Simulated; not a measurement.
# Pd: stress in a strained cell

Pd is deformed so: zz strain of +1 %. What stress and forces result, by LAPW, PAW and all-electron datasets made for the crystal?

Program: an electronic-structure code. Level of theory: DFT PBE, scalar-relativistic. These are calculated values, not measurements.

### Step 1. The system as given

Symmetry: Fm-3m, No. 225, cubic system. Conventional cell: a = 3.890 Å, b = 3.890 Å, c = 3.890 Å, α = 90.00°, β = 90.00°, γ = 90.00°. Pd (site symmetry m-3m) is surrounded by 12 Pd at 2.75 Å.

Structure file:

```
Pd
1.0
     0.00000    1.94490    1.94490
     1.94490    0.00000    1.94490
     1.94490    1.94490    0.00000
Pd
1
Cartesian
  0.0000 0.0000 0.0000
```

### Step 2. The deformed structure

Space group Fm-3m before, I4/mmm after.

### Step 3. All-electron LAPW

Input file input.yaml:

```yaml
crystal:
  lattice:
    - [0.0, 1.9449, 1.964349]
    - [1.9449, 0.0, 1.964349]
    - [1.9449, 1.9449, 0.0]
  atoms:
    - { symbol: Pd, position: [0.0, 0.0, 0.0] }
kpoints:
  mp_grid: { grid: [18, 18, 18] }
  band_path:
    path:
      - [0.0, 0.0, 0.0]
      - [0.0, 0.5, 0.5]
      - [0.25, 0.75, 0.5]
      - [0.0, 0.5, 0.0]
      - [0.0, 0.0, 0.0]
      - [0.5, 0.5, 0.0]
      - [0.3725370062, 0.6274629938, 0.0]
      - [-0.3725370062, 0.3725370062, 0.0]
      - [0.0, 0.0, 0.0]
    npoints: 5
scf:
  occupations: { method: fermi_dirac, width: 0.05 }
hamiltonian:
  xc: pbe
  pseudopotentials: { kind: all_electron, lapw: { basis_error: 0.00025 } }
output:
  forces: true
  stress: true
  eigenvalues: true
```

Run with:

```
> dft run input.yaml --threads 1 --pin off --max-ram 3072MiB --backend cpu --events-out ev --progress --plain --runs-dir out
```

Log, shortened:

```text
LAPW: plane waves up to 8.969 Å⁻¹, error target 2.5e-4 eV per atom; small_component_spin mean_spin; Pd in spheres of 1.375 Å, 28 of its electrons in bands, Dirac shells []
[...]
Pseudopotentials: kind: all_electron
Pseudopotential: Pd, LAPW, valence charge 28, Koelling and Harmon's equation, gaussian nucleus
Functional definition: PBE
[...]
Crystal: 1 atoms, lattice volume = 14.861 Å³
Basis set: ecut = 306.4649084853341 eV, 169 PW (Γ), exchange–correlation at level 2
Bands: 18, of which v1, the nominal top of the filled ones, is band 14 counted from 1 (13 counted from 0)
Symmetry: 16 space group operations
Space group: I4/mmm (ITA 139), of the structure as read, at distance tolerance 2.5e-5 Å
k-points: 480 of 5832
[...]
SCF iter   1: F=—  HF=-137307.586983 eV  |F-HF|=—  |Δ(HF+E_count)|=         —  Δρ=5.04e-2  dr2=2.13e-1  ethr=7.59e-4  ⟨swp⟩=2.7  Hψ=55328  notcnv=0
[...]
the basis was enlarged: its passes take 704.4 KiB over the memory plan, 1 of 1 planned eigensolver slots
[...]
SCF iter   7: F=-137306.683652 eV  HF=-137306.683652 eV  |F-HF|=5.24e-10  |Δ(HF+E_count)|=   2.69e-8  Δρ=2.37e-6  dr2=4.85e-10  ethr=9.61e-11  ⟨swp⟩=3.0  Hψ=25809  notcnv=0
[...]
NSCF: frozen V_eff on 41 k-points
SCF converged after 7 iterations
Free energy (F): -137306.683652 eV
[...]
E sigma→0 (E₀):  -137306.674536 eV
Entropy (-TS):   -0.018234 eV (-18.234 meV/atom)
Fermi energy:    21.292467 eV
[...]
--- Forces (eV/Å), atoms counted from 1 ---
  atom   1  Pd     0.00000000     0.00000000    -0.00000000
[...]
--- Stress (GPa, compression-positive) ---
        5.689830       0.000000       0.000000
        0.000000       5.689830      -0.000000
        0.000000      -0.000000       5.072599
  P = ⅓ Tr σ = 5.4841 GPa (54.841 kbar)
--- Band table (eV; the first three rows and the last of 480) ---
  k-point 0: bands = ["-303.0243", "-303.0203", "-303.0203", "-303.0020", "-303.0002", "-62.8149", "-28.3224", "-28.3224", "-28.3197", "14.1942", "18.4195", "18.5122", "18.5122", "20.0250", "20.1217", "38.3000", "42.8164", "43.0498"]
[...]
```

It took 55 s on 1 thread of Arm Neoverse V1, shared host; peak memory 0.7 GiB.

Read from it: pressure 5.48 GPa; no gap.

### Step 4. PAW with frozen cores

Input file input.yaml:

```yaml
crystal:
  lattice:
    - [0.0, 1.9449, 1.964349]
    - [1.9449, 0.0, 1.964349]
    - [1.9449, 1.9449, 0.0]
  atoms:
    - { symbol: Pd, position: [0.0, 0.0, 0.0] }
kpoints:
  mp_grid: { grid: [18, 18, 18] }
scf:
  occupations: { method: fermi_dirac, width: 0.05 }
hamiltonian:
  xc: pbe
  pseudopotentials: { kind: paw }
output:
  forces: true
  stress: true
  eigenvalues: true
  efg: { contact_densities: true }
```

Run with:

```
> dft run input.yaml --threads 1 --pin off --max-ram 3072MiB --backend cpu --events-out ev --progress --plain --runs-dir out
```

Log, shortened:

```text
Pd: output.efg is read without spin–orbit coupling, which moves field gradients at and beside such atoms by some per cent and up to a factor of two; PAW files take it under magnetization.noncollinear and magnetization.spin_orbit
[...]
Pseudopotentials: kind: paw
Pseudopotential: Pd, paw, valence charge 18, recommended cutoff 420 eV (normal)
[... 1 set-up line as earlier in the session ...]
[...]
Crystal: 1 atoms, lattice volume = 14.861 Å³
Basis set: ecut = 420 eV, 283 PW (Γ), exchange–correlation on 40×40×40 points (8 copies of the dense FFT grid, shifted against one another)
Bands: 13, of which v1, the nominal top of the filled ones, is band 9 counted from 1 (8 counted from 0)
[... 2 set-up lines as earlier in the session ...]
k-points: 480 of 5832
[...]
SCF converged after 6 iterations
Free energy (F): -6972.853539 eV
[...]
E sigma→0 (E₀):  -6972.844427 eV
Entropy (-TS):   -0.018224 eV (-18.224 meV/atom)
Fermi energy:    19.622143 eV
[...]
--- Forces (eV/Å), atoms counted from 1 ---
  atom   1  Pd    -0.00000000     0.00000000     0.00000000
[...]
--- Stress (GPa, compression-positive) ---
        5.789302       0.000000       0.000000
        0.000000       5.789302       0.000000
        0.000000       0.000000       5.173981
  P = ⅓ Tr σ = 5.5842 GPa (55.842 kbar)
--- PAW observables at the nuclei: V_zz in 10²¹ V/m², potentials from the cell's mean, atoms counted from 1 ---
  atom   1  Pd V_zz =    -0.178330   η = 0.0000   by run symmetry: allowed
            electrostatic potential = -7255.585765 V   contact ρ = 865654.304377 e/Å³
--- Band table (eV; the first three rows and the last of 480) ---
  k-point 0: bands = ["-64.4869", "-29.9941", "-29.9941", "-29.9912", "12.5232", "16.7490", "16.8417", "16.8417", "18.3541", "18.4507", "36.6392", "41.1501", "41.3825"]
[...]
```

Run time: 6.4 s. Hardware: 1 thread of Arm Neoverse V1, shared host; peak memory 0.39 GiB.

Result: pressure 5.58 GPa; no gap; Vzz Pd -0.18 (η = 0.00) (10²¹ V/m²).

### Step 5. All-electron PAW on datasets made for the crystal

Edit input.yaml of step 4 so:

```diff
@@ -13,3 +13,3 @@
   xc: pbe
-  pseudopotentials: { kind: paw }
+  pseudopotentials: { kind: all_electron, datasets: crystal }
 output:
```

Run with:

```
> dft run input.yaml --threads 1 --pin off --max-ram 3072MiB --backend cpu --events-out ev --progress --plain --runs-dir out
```

Log, shortened:

```text
[...]
Pd: output.efg is read without spin–orbit coupling, which moves field gradients at and beside such atoms by some per cent and up to a factor of two; PAW files take it under magnetization.noncollinear and magnetization.spin_orbit
[...]
[... 1 set-up line as earlier in the session ...]
Pseudopotential: Pd, paw, valence charge 18, recommended cutoff 260 eV (normal), Koelling and Harmon's equation, gaussian nucleus
[... 1 set-up line as earlier in the session ...]
[...]
Crystal: 1 atoms, lattice volume = 14.861 Å³
Basis set: ecut = 260 eV, 137 PW (Γ), exchange–correlation on 30×30×30 points (8 copies of the dense FFT grid, shifted against one another)
Bands: 9, of which v1, the nominal top of the filled ones, is band 5 counted from 1 (4 counted from 0)
[... 2 set-up lines as earlier in the session ...]
k-points: 480 of 5832
[...]
Fermi energy:    21.292506 eV
[...]
  The terms above E_closure are by the made datasets' own strengths, without shells solved beside the bands.
--- Forces (eV/Å), atoms counted from 1 ---
  atom   1  Pd     0.00000000     0.00000000     0.00000000
[...]
--- Stress (GPa, compression-positive) ---
        5.694520       0.000000       0.000000
        0.000000       5.694520       0.000000
        0.000000       0.000000       5.076982
  P = ⅓ Tr σ = 5.4887 GPa (54.887 kbar)
  It holds what live shells' own plane waves past their cutoff add
--- PAW observables at the nuclei: V_zz in 10²¹ V/m², potentials from the cell's mean, atoms counted from 1 ---
  atom   1  Pd V_zz =    -0.188119   η = 0.0000   by run symmetry: allowed
            electrostatic potential = -7255.640582 V   contact ρ = 865664.268558 e/Å³
--- Band table (eV; the first three rows and the last of 480) ---
  k-point 0: bands = ["14.1941", "18.4196", "18.5123", "18.5123", "20.0250", "20.1217", "38.2998"]
[...]
```

Wall time 18 s (1 thread of Arm Neoverse V1, shared host); peak memory 0.52 GiB.

This run gives: pressure 5.49 GPa; no gap; Vzz Pd -0.19 (η = 0.00) (10²¹ V/m²).

### Step 6. Stress and forces compared

Stress (GPa, compression positive):

| method | xx | yy | zz | yz | xz | xy |
| --- | --- | --- | --- | --- | --- | --- |
| LAPW | 5.69 | 5.69 | 5.07 | 0.00 | 0.00 | 0.00 |
| PAW | 5.79 | 5.79 | 5.17 | 0.00 | 0.00 | 0.00 |
| crystal datasets | 5.69 | 5.69 | 5.08 | 0.00 | 0.00 | 0.00 |

| method | pressure (GPa) | Vzz Pd (10²¹ V/m²) | SCF cycles, all passes |
| --- | --- | --- | --- |
| LAPW | 5.48 | – | 7 |
| PAW | 5.58 | -0.18 | 6 |
| crystal datasets | 5.49 | -0.19 | 7 |

### Step 7. Results

| quantity | value |
| --- | --- |
| pressure | LAPW 5.48, PAW 5.58, crystal datasets 5.49 GPa |
| largest shear or deviatoric stress (LAPW) | 0.41 GPa |

What this shows: The largest part of the stress beyond the pressure is 0.41 GPa in size, in the zz component. No run of the undeformed cell stands beside it, so the pressure holds what the given cell had before the change. PAW: stress within 0.10 GPa of LAPW. Crystal datasets: stress within 0.01 GPa of LAPW.
